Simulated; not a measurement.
# CoNH₃+ (singlet): from Hartree-Fock to the top rungs, def2-SVP

Aim: climb from Hartree-Fock through coupled cluster for CoNH₃+ (singlet) at one geometry and basis, and see what each rung misses.

Program: an electronic-structure code, Gaussian basis. Level of theory: def2-SVP, core rule «outside noble gas», up to 10 orbitals frozen. These are calculated values, not measurements.

To be run: UHF; CCSD(T) on RHF; CISD; CCSDT(Q) on RHF; CCSDT(Q) on UHF.

10 further runs of the same task are left out: 10 set aside as unsound or not needed.

**1. The system**

The geometry is a PBE0/def2-TZVP stationary point (not a proven minimum) of the parent state, kept for this charge and spin.

5 atoms, charge 1, spin multiplicity 1.

Atoms are counted from 1 here; the program's logs count them from 0.

Bond lengths: Co1–N2 1.996 Å, N2–H3 1.019 Å, N2–H4 1.019 Å, N2–H5 1.019 Å. Angles: Co1–N2–H3 112.8°, Co1–N2–H4 112.8°, Co1–N2–H5 112.8°, H3–N2–H4 106.0°, H3–N2–H5 106.0°, H4–N2–H5 106.0°.

Coordinates:

```xyz
5
CoH3N
Co   -0.4632    0.0037    0.0030
N     1.5327   -0.0122   -0.0098
H     1.9195   -0.9544   -0.0076
H     1.9359    0.4583    0.7986
H     1.9254    0.4502   -0.8280
```

In the tables R marks a restricted determinant and U an unrestricted one; energies count from the table's Hartree-Fock row.

**2. UHF**

in.yaml

```yaml
crystal:
  periodic: [false, false, false]
  atoms:
    - {symbol: Co, position_ang: [-0.463157, 0.003687, 0.002967]}
    - {symbol: N, position_ang: [1.532743, -0.012201, -0.009820]}
    - {symbol: H, position_ang: [1.919465, -0.954447, -0.007610]}
    - {symbol: H, position_ang: [1.935876, 0.458274, 0.798588]}
    - {symbol: H, position_ang: [1.925390, 0.450156, -0.828013]}
basis:
  gaussian: {orbitals: def2-SVP}
total_charge: 1
magnetization: {spin_polarized: true, initial_magnetization: 0}
hamiltonian: {xc: hf}
output: {orbitals: {seedname: orbitals}}
```

The run is started by

```sh
dft run in.yaml --threads 1 --pin off --events-out ev --progress --plain --max-ram 4096MiB --backend cpu
```

The program printed:

```text
Functional definition: HF
  name "HF"
  cite "Fock, Z. Phys. 61, 126 (1930) doi:10.1007/BF01340294"
  parent pbe
  exchange = exact_x
  correlation = 0
634 factors; integrals over basis functions are off by at most 9.6e-4 eV
mean field evaluation 1: about -39072.5125 eV, gradient 9.2e1 eV
mean field evaluation 2: about -39072.5886 eV, gradient 9.2e1 eV
mean field evaluation 4: about -39047.8079 eV, gradient 1.2e2 eV
mean field evaluation 8: about -39103.2892 eV, gradient 1.4e-1 eV
mean field evaluation 16: about -39103.6520 eV, gradient 2.2e0 eV
mean field evaluation 32: about -39105.1759 eV, gradient 5.3e-6 eV
mean field evaluation 64: about -39105.1688 eV, gradient 1.9e-1 eV
mean field evaluation 96: about -39105.4551 eV, gradient 3.4e-1 eV
mean field evaluation 128: about -39093.5358 eV, gradient 1.0e1 eV
mean field evaluation 160: about -39105.2796 eV, gradient 3.7e-1 eV
mean field evaluation 192: about -39099.7335 eV, gradient 2.0e1 eV
mean field evaluation 224: about -39105.4262 eV, gradient 4.5e-1 eV
mean field evaluation 256: about -39105.4478 eV, gradient 9.8e-2 eV
mean field evaluation 288: about -39105.4338 eV, gradient 1.1e-1 eV
mean field evaluation 320: about -39105.3646 eV, gradient 1.0e0 eV
mean field evaluation 352: about -39105.4222 eV, gradient 1.9e-1 eV
mean field evaluation 384: about -39105.1168 eV, gradient 4.0e-1 eV
mean field evaluation 416: about -39102.9146 eV, gradient 9.6e-1 eV
mean field evaluation 448: about -39105.1797 eV, gradient 7.1e-1 eV
mean field evaluation 480: about -39105.4497 eV, gradient 2.4e-1 eV
mean field evaluation 512: about -39105.4002 eV, gradient 1.9e-1 eV
mean field evaluation 544: about -39105.4083 eV, gradient 1.7e-1 eV
mean field evaluation 576: about -39104.0054 eV, gradient 9.9e0 eV
mean field evaluation 608: about -39105.1753 eV, gradient 6.2e-2 eV
mean field evaluation 640: about -39103.7608 eV, gradient 1.6e1 eV
mean field evaluation 672: about -39104.8539 eV, gradient 5.8e-1 eV
mean field evaluation 704: about -39104.0302 eV, gradient 1.5e0 eV
mean field evaluation 736: about -39103.3108 eV, gradient 4.3e-1 eV
mean field evaluation 768: about -39103.7364 eV, gradient 2.8e-1 eV
mean field evaluation 800: about -39103.0642 eV, gradient 1.1e0 eV
mean field evaluation 832: about -39105.2297 eV, gradient 3.0e-1 eV
mean field evaluation 864: about -39105.4501 eV, gradient 4.7e-3 eV
mean field evaluation 896: about -39103.3255 eV, gradient 8.0e-3 eV
mean field evaluation 928: about -39105.1625 eV, gradient 2.5e0 eV
mean field evaluation 960: about -39105.4387 eV, gradient 1.7e-1 eV
mean field evaluation 992: about -39105.4502 eV, gradient 1.8e-2 eV
mean field evaluation 1024: about -39105.1911 eV, gradient 1.0e1 eV
mean field evaluation 1056: about -39103.7388 eV, gradient 9.0e0 eV
mean field evaluation 1088: about -39105.4294 eV, gradient 1.7e-1 eV
mean field evaluation 1120: about -39100.8889 eV, gradient 1.5e1 eV
mean field evaluation 1152: about -39105.4307 eV, gradient 1.0e0 eV
mean field evaluation 1184: about -39105.4494 eV, gradient 1.4e-2 eV
mean field -39105.45583554 eV, -1437.0989953262 hartree, gradient 2.3e-6 eV, S^2 1.920019; 18 other end points of the search recorded, 0 dependent functions left out
reference -39105.45583554 eV, -1437.0989953262 hartree; 18, 18 occupied and 42, 42 virtual orbitals, 634 factors
Total energy: -39105.45583554 eV, -1437.0989953262 hartree
```

It took 37 s on 1 thread of AMD EPYC 7R13, shared host.

From the report: ⟨S²⟩ of the determinant 1.920 (pure singlet: 0.00). The determinant is far from a pure spin state, so its energy mixes those of several spin states (harmless only where they are near-degenerate, as at dissociation).

The unrestricted solution breaks the spin symmetry, so the restricted determinant is unstable here.

**3. CCSD(T) on RHF**

in.yaml, as its differences from that of step 2:

```diff
@@ -11,4 +11,3 @@
 total_charge: 1
-magnetization: {spin_polarized: true, initial_magnetization: 0}
-hamiltonian: {xc: hf}
-output: {orbitals: {seedname: orbitals}}
+magnetization: {spin_polarized: false}
+correlation: {method: ccsd_t, electrons: outside_noble_gas}
```

Same command.

The program printed:

```text
Functional definition: HF
  name "HF"
  cite "Fock, Z. Phys. 61, 126 (1930) doi:10.1007/BF01340294"
  parent pbe
  exchange = exact_x
  correlation = 0
634 factors; integrals over basis functions are off by at most 9.6e-4 eV
mean field evaluation 1: about -39072.5125 eV, gradient 1.3e2 eV
mean field evaluation 2: about -39072.5886 eV, gradient 1.3e2 eV
mean field evaluation 4: about -39047.8079 eV, gradient 1.7e2 eV
mean field evaluation 8: about -39103.2892 eV, gradient 2.2e-1 eV
mean field evaluation 16: about -39072.7476 eV, gradient 1.3e2 eV
mean field evaluation 32: about -39103.3255 eV, gradient 7.3e-4 eV
mean field evaluation 64: about -39103.1384 eV, gradient 6.6e-1 eV
mean field evaluation 96: about -39088.5885 eV, gradient 5.1e1 eV
mean field evaluation 128: about -39092.4042 eV, gradient 1.9e1 eV
mean field evaluation 160: about -39103.0293 eV, gradient 6.8e-3 eV
mean field evaluation 192: about -39082.8001 eV, gradient 3.4e1 eV
mean field evaluation 224: about -39102.8315 eV, gradient 6.1e0 eV
mean field evaluation 256: about -39102.8293 eV, gradient 1.1e-1 eV
mean field evaluation 288: about -39102.8252 eV, gradient 4.8e-2 eV
mean field evaluation 320: about -39102.8308 eV, gradient 5.3e-1 eV
mean field evaluation 352: about -39094.8970 eV, gradient 2.4e0 eV
mean field evaluation 384: about -39094.2946 eV, gradient 1.7e0 eV
mean field evaluation 416: about -39096.8906 eV, gradient 1.6e1 eV
mean field evaluation 448: about -39088.1199 eV, gradient 2.8e0 eV
mean field evaluation 480: about -39080.2638 eV, gradient 1.9e1 eV
mean field evaluation 512: about -39087.4000 eV, gradient 9.7e0 eV
mean field -39103.32546800 eV, -1437.0207057630 hartree, gradient 2.4e-6 eV, S^2 0.000000; 11 other end points of the search recorded, 0 dependent functions left out; unrestricted orbitals would lower it
mean field evaluation 544: about -39105.0109 eV, gradient 1.3e0 eV
determinant -39103.32546800 eV, -1437.0207057630 hartree, with singles and doubles -39114.35502412 eV, -1437.4260344742 hartree
determinant -39103.02926633 eV, -1437.0098205524 hartree, with singles and doubles -39114.34634862 eV, -1437.4257156557 hartree
determinant -39102.82199144 eV, -1437.0022033409 hartree, with singles and doubles -39113.99980473 eV, -1437.4129804025 hartree
determinant -39103.32546800 eV, -1437.0207057630 hartree, with singles and doubles -39114.41541063 eV, -1437.4282536375 hartree
determinant -39103.02926633 eV, -1437.0098205524 hartree, with singles and doubles -39114.39689099 eV, -1437.4275730535 hartree
determinant -39102.82199144 eV, -1437.0022033409 hartree, with singles and doubles -39114.07242432 eV, -1437.4156491231 hartree
unrestricted determinant -39105.17593981 eV, -1437.0887093476 hartree, S^2 0.9990
10 core orbitals not correlated: weight in the atoms' cores, before any rotation towards them, 1.000 or more for the frozen orbitals, at most 0.000 for the correlated occupied ones
reference -39103.32546800 eV, -1437.0207057630 hartree; 8, 8 occupied and 42, 42 virtual orbitals, 634 factors
second order -10.56214179 eV of doubles, -0.00000000 eV of singles
cycle   1  -11.08993923 eV  change    3.4e-6 eV  update   3.4e-6
perturbative correction -0.48989157 eV, -0.0180031831 hartree
Total energy: -39114.90529880 eV, -1437.4462566959 hartree
```

It took 19 s on 1 thread of AMD EPYC 7R13, shared host.

From the report: correlation -11.5798 eV; T1 0.011; largest double amplitude 0.17.

**4. CISD**

in.yaml, as its differences from that of step 3:

```diff
@@ -11,3 +11,2 @@
 total_charge: 1
-magnetization: {spin_polarized: false}
-correlation: {method: ccsd_t, electrons: outside_noble_gas}
+correlation: {active_space: {ras: {orbitals: [8, 0, 42], electrons: 16, max_holes: 2, max_particles: 2}, fixed_orbitals: true}}
```

Launched as before.

The program printed:

```text
Functional definition: HF
  name "HF"
  cite "Fock, Z. Phys. 61, 126 (1930) doi:10.1007/BF01340294"
  parent pbe
  exchange = exact_x
  correlation = 0
634 factors; integrals over basis functions are off by at most 9.6e-4 eV
mean field evaluation 1: about -39072.5125 eV, gradient 1.3e2 eV
mean field evaluation 2: about -39072.5886 eV, gradient 1.3e2 eV
mean field evaluation 4: about -39047.8079 eV, gradient 1.7e2 eV
mean field evaluation 8: about -39103.2892 eV, gradient 2.2e-1 eV
mean field evaluation 16: about -39102.9610 eV, gradient 1.3e1 eV
mean field evaluation 32: about -39102.9324 eV, gradient 1.4e1 eV
mean field evaluation 64: about -39094.2226 eV, gradient 7.2e1 eV
mean field evaluation 96: about -39095.4397 eV, gradient 1.4e1 eV
mean field evaluation 128: about -39103.0521 eV, gradient 1.1e0 eV
mean field evaluation 160: about -39103.1580 eV, gradient 4.8e0 eV
mean field -39103.32546800 eV, -1437.0207057630 hartree, gradient 2.4e-6 eV, S^2 0.000000; 10 other end points of the search recorded, 0 dependent functions left out
reference -39103.32546800 eV, -1437.0207057630 hartree; 18, 18 occupied and 42, 42 virtual orbitals, 634 factors
state -39113.28836737 eV, -1437.3868355618 hartree
Total energy: -39113.28836737 eV, -1437.3868355618 hartree
```

It took 7 s on 1 thread of AMD EPYC 7R13, shared host.

From the report: 81,103 determinants.

**5. CCSDT(Q) on RHF**

in.yaml, as its differences from that of step 4:

```diff
@@ -11,2 +11,3 @@
 total_charge: 1
-correlation: {active_space: {ras: {orbitals: [8, 0, 42], electrons: 16, max_holes: 2, max_particles: 2}, fixed_orbitals: true}}
+magnetization: {spin_polarized: false}
+correlation: {method: ccsdt_q, electrons: outside_noble_gas}
```

The run is started by

```sh
dft run in.yaml --threads 2 --pin off --events-out ev --progress --plain --max-ram 24576MiB --backend cuda --devices 0, --max-vram 18GiB
```

The program printed:

```text
Functional definition: HF
  name "HF"
  cite "Fock, Z. Phys. 61, 126 (1930) doi:10.1007/BF01340294"
  parent pbe
  exchange = exact_x
  correlation = 0
1155 factors; integrals over basis functions are off by at most 1.6e-7 eV
mean field evaluation 1: about -39072.5080 eV, gradient 1.3e2 eV
mean field evaluation 2: about -39072.5848 eV, gradient 1.3e2 eV
mean field evaluation 4: about -39047.7546 eV, gradient 1.7e2 eV
mean field evaluation 8: about -39103.2895 eV, gradient 2.2e-1 eV
mean field evaluation 16: about -39072.7430 eV, gradient 1.3e2 eV
mean field evaluation 32: about -39103.3256 eV, gradient 7.4e-4 eV
mean field evaluation 64: about -39103.1378 eV, gradient 6.7e-1 eV
mean field evaluation 96: about -39086.5518 eV, gradient 4.3e1 eV
mean field evaluation 128: about -39092.3689 eV, gradient 1.9e1 eV
mean field evaluation 160: about -39103.0294 eV, gradient 7.1e-3 eV
mean field evaluation 192: about -39082.7055 eV, gradient 3.4e1 eV
mean field evaluation 224: about -39102.9304 eV, gradient 2.6e0 eV
mean field evaluation 256: about -39102.8295 eV, gradient 1.1e-1 eV
mean field evaluation 288: about -39102.8191 eV, gradient 1.4e0 eV
mean field evaluation 320: about -39102.8366 eV, gradient 5.2e-1 eV
mean field evaluation 352: about -39094.9232 eV, gradient 2.5e0 eV
mean field evaluation 384: about -39094.2805 eV, gradient 1.7e0 eV
mean field evaluation 416: about -39090.0669 eV, gradient 4.1e1 eV
mean field evaluation 448: about -39088.0456 eV, gradient 2.1e0 eV
mean field evaluation 480: about -39089.2686 eV, gradient 1.3e1 eV
mean field evaluation 512: about -39085.9975 eV, gradient 4.2e0 eV
mean field evaluation 544: about -39102.8977 eV, gradient 7.3e-1 eV
mean field -39103.32560235 eV, -1437.0207107003 hartree, gradient 2.4e-6 eV, S^2 0.000000; 11 other end points of the search recorded, 0 dependent functions left out; unrestricted orbitals would lower it
determinant -39103.32560235 eV, -1437.0207107003 hartree, with singles and doubles -39114.35518520 eV, -1437.4260403939 hartree
determinant -39103.02938500 eV, -1437.0098249133 hartree, with singles and doubles -39114.34649249 eV, -1437.4257209428 hartree
determinant -39102.82210609 eV, -1437.0022075542 hartree, with singles and doubles -39113.99994209 eV, -1437.4129854503 hartree
determinant -39103.32560235 eV, -1437.0207107003 hartree, with singles and doubles -39114.41557405 eV, -1437.4282596432 hartree
determinant -39103.02938500 eV, -1437.0098249133 hartree, with singles and doubles -39114.39703441 eV, -1437.4275783240 hartree
determinant -39102.82210609 eV, -1437.0022075542 hartree, with singles and doubles -39114.07259647 eV, -1437.4156554496 hartree
mean field evaluation 576: about -39103.3256 eV, gradient 2.3e-6 eV
unrestricted determinant -39105.17606905 eV, -1437.0887140973 hartree, S^2 0.9990
10 core orbitals not correlated: weight in the atoms' cores, before any rotation towards them, 1.000 or more for the frozen orbitals, at most 0.000 for the correlated occupied ones
reference -39103.32560235 eV, -1437.0207107003 hartree; 8, 8 occupied and 42, 42 virtual orbitals, 1155 factors
second order -10.56220684 eV of doubles, -0.00000000 eV of singles
cycle   1  -10.43754806 eV  change    1.2e-1 eV  update   8.6e-2
cycle   2  -10.82844155 eV  change   -3.9e-1 eV  update   5.2e-2
cycle   3  -11.14167618 eV  change   -3.1e-1 eV  update   3.4e-2
cycle   4  -11.20044974 eV  change   -5.9e-2 eV  update   2.8e-2
cycle   5  -11.30785880 eV  change   -1.1e-1 eV  update   2.5e-2
cycle   6  -11.42548704 eV  change   -1.2e-1 eV  update   2.0e-2
cycle   7  -11.50210302 eV  change   -7.7e-2 eV  update   1.6e-2
cycle   8  -11.54783574 eV  change   -4.6e-2 eV  update   1.4e-2
cycle   9  -11.56729160 eV  change   -1.9e-2 eV  update   1.3e-2
cycle  10  -11.59737481 eV  change   -3.0e-2 eV  update   1.3e-2
cycle  11  -11.62346149 eV  change   -2.6e-2 eV  update   1.2e-2
cycle  12  -11.69665367 eV  change   -7.3e-2 eV  update   1.2e-2
cycle  13  -11.80364473 eV  change   -1.1e-1 eV  update   9.7e-3
cycle  14  -11.85231047 eV  change   -4.9e-2 eV  update   7.6e-3
cycle  15  -11.85117712 eV  change    1.1e-3 eV  update   5.6e-3
cycle  16  -11.88655542 eV  change   -3.5e-2 eV  update   4.3e-3
cycle  17  -11.89343729 eV  change   -6.9e-3 eV  update   3.3e-3
cycle  18  -11.89440627 eV  change   -9.7e-4 eV  update   2.3e-3
cycle  19  -11.89964185 eV  change   -5.2e-3 eV  update   1.8e-3
cycle  20  -11.90107254 eV  change   -1.4e-3 eV  update   1.3e-3
cycle  21  -11.90181343 eV  change   -7.4e-4 eV  update   8.6e-4
cycle  22  -11.90195462 eV  change   -1.4e-4 eV  update   6.0e-4
cycle  23  -11.90160142 eV  change    3.5e-4 eV  update   3.7e-4
cycle  24  -11.90132189 eV  change    2.8e-4 eV  update   2.2e-4
cycle  25  -11.90094156 eV  change    3.8e-4 eV  update   1.7e-4
cycle  26  -11.90079966 eV  change    1.4e-4 eV  update   1.2e-4
cycle  27  -11.90068128 eV  change    1.2e-4 eV  update   8.1e-5
cycle  28  -11.90066028 eV  change    2.1e-5 eV  update   6.1e-5
cycle  29  -11.90065110 eV  change    9.2e-6 eV  update   5.3e-5
cycle  30  -11.90070620 eV  change   -5.5e-5 eV  update   4.5e-5
cycle  31  -11.90078207 eV  change   -7.6e-5 eV  update   4.1e-5
cycle  32  -11.90081183 eV  change   -3.0e-5 eV  update   3.6e-5
cycle  33  -11.90084778 eV  change   -3.6e-5 eV  update   3.0e-5
cycle  34  -11.90085101 eV  change   -3.2e-6 eV  update   2.5e-5
cycle  35  -11.90085297 eV  change   -2.0e-6 eV  update   2.1e-5
cycle  36  -11.90084541 eV  change    7.6e-6 eV  update   1.7e-5
cycle  37  -11.90084085 eV  change    4.6e-6 eV  update   1.4e-5
cycle  38  -11.90083097 eV  change    9.9e-6 eV  update   9.4e-6
cycle  39  -11.90081666 eV  change    1.4e-5 eV  update   7.6e-6
cycle  40  -11.90081128 eV  change    5.4e-6 eV  update   8.1e-6
cycle   1  -11.90079488 eV  update   8.3e-6
cycle   2  -11.90079334 eV  change    1.5e-6 eV  update   7.5e-6
cycle   3  -11.90078197 eV  change    1.1e-5 eV  update   6.8e-6
cycle   4  -11.90077372 eV  change    8.3e-6 eV  update   4.2e-6
cycle   5  -11.90076381 eV  change    9.9e-6 eV  update   3.1e-6
cycle   6  -11.90075793 eV  change    5.9e-6 eV  update   2.9e-6
cycle   7  -11.90075373 eV  change    4.2e-6 eV  update   3.0e-6
cycle   8  -11.90074972 eV  change    4.0e-6 eV  update   2.2e-6
cycle   9  -11.90074848 eV  change    1.2e-6 eV  update   2.2e-6
cycle  10  -11.90074819 eV  change    2.9e-7 eV  update   2.3e-6
cycle  11  -11.90074604 eV  change    2.2e-6 eV  update   2.1e-6
cycle  12  -11.90074503 eV  change    1.0e-6 eV  update   1.6e-6
cycle  13  -11.90074471 eV  change    3.2e-7 eV  update   1.0e-6
cycle  14  -11.90074397 eV  change    7.4e-7 eV  update   7.7e-7
cycle  15  -11.90074333 eV  change    6.3e-7 eV  update   6.5e-7
cycle  16  -11.90074361 eV  change   -2.8e-7 eV  update   5.8e-7
cycle  17  -11.90074304 eV  change    5.7e-7 eV  update   5.4e-7
cycle  18  -11.90074268 eV  change    3.6e-7 eV  update   4.6e-7
cycle  19  -11.90074248 eV  change    1.9e-7 eV  update   3.6e-7
cycle  20  -11.90074216 eV  change    3.2e-7 eV  update   2.7e-7
cycle  21  -11.90074173 eV  change    4.3e-7 eV  update   2.3e-7
cycle  22  -11.90074144 eV  change    2.9e-7 eV  update   2.0e-7
perturbative correction -0.10783491 eV, -0.0039628598 hartree
Total energy: -39115.33417870 eV, -1437.4620177416 hartree
```

Wall time 24 s (1 × H100 (card shared with other runs) with 2 threads of AMD EPYC 7R13, shared host); peak host memory 0.86 GiB.

From the report: correlation -12.0086 eV; T1 0.011; largest double amplitude 0.45.

(Part 1 of 2 ends here.)
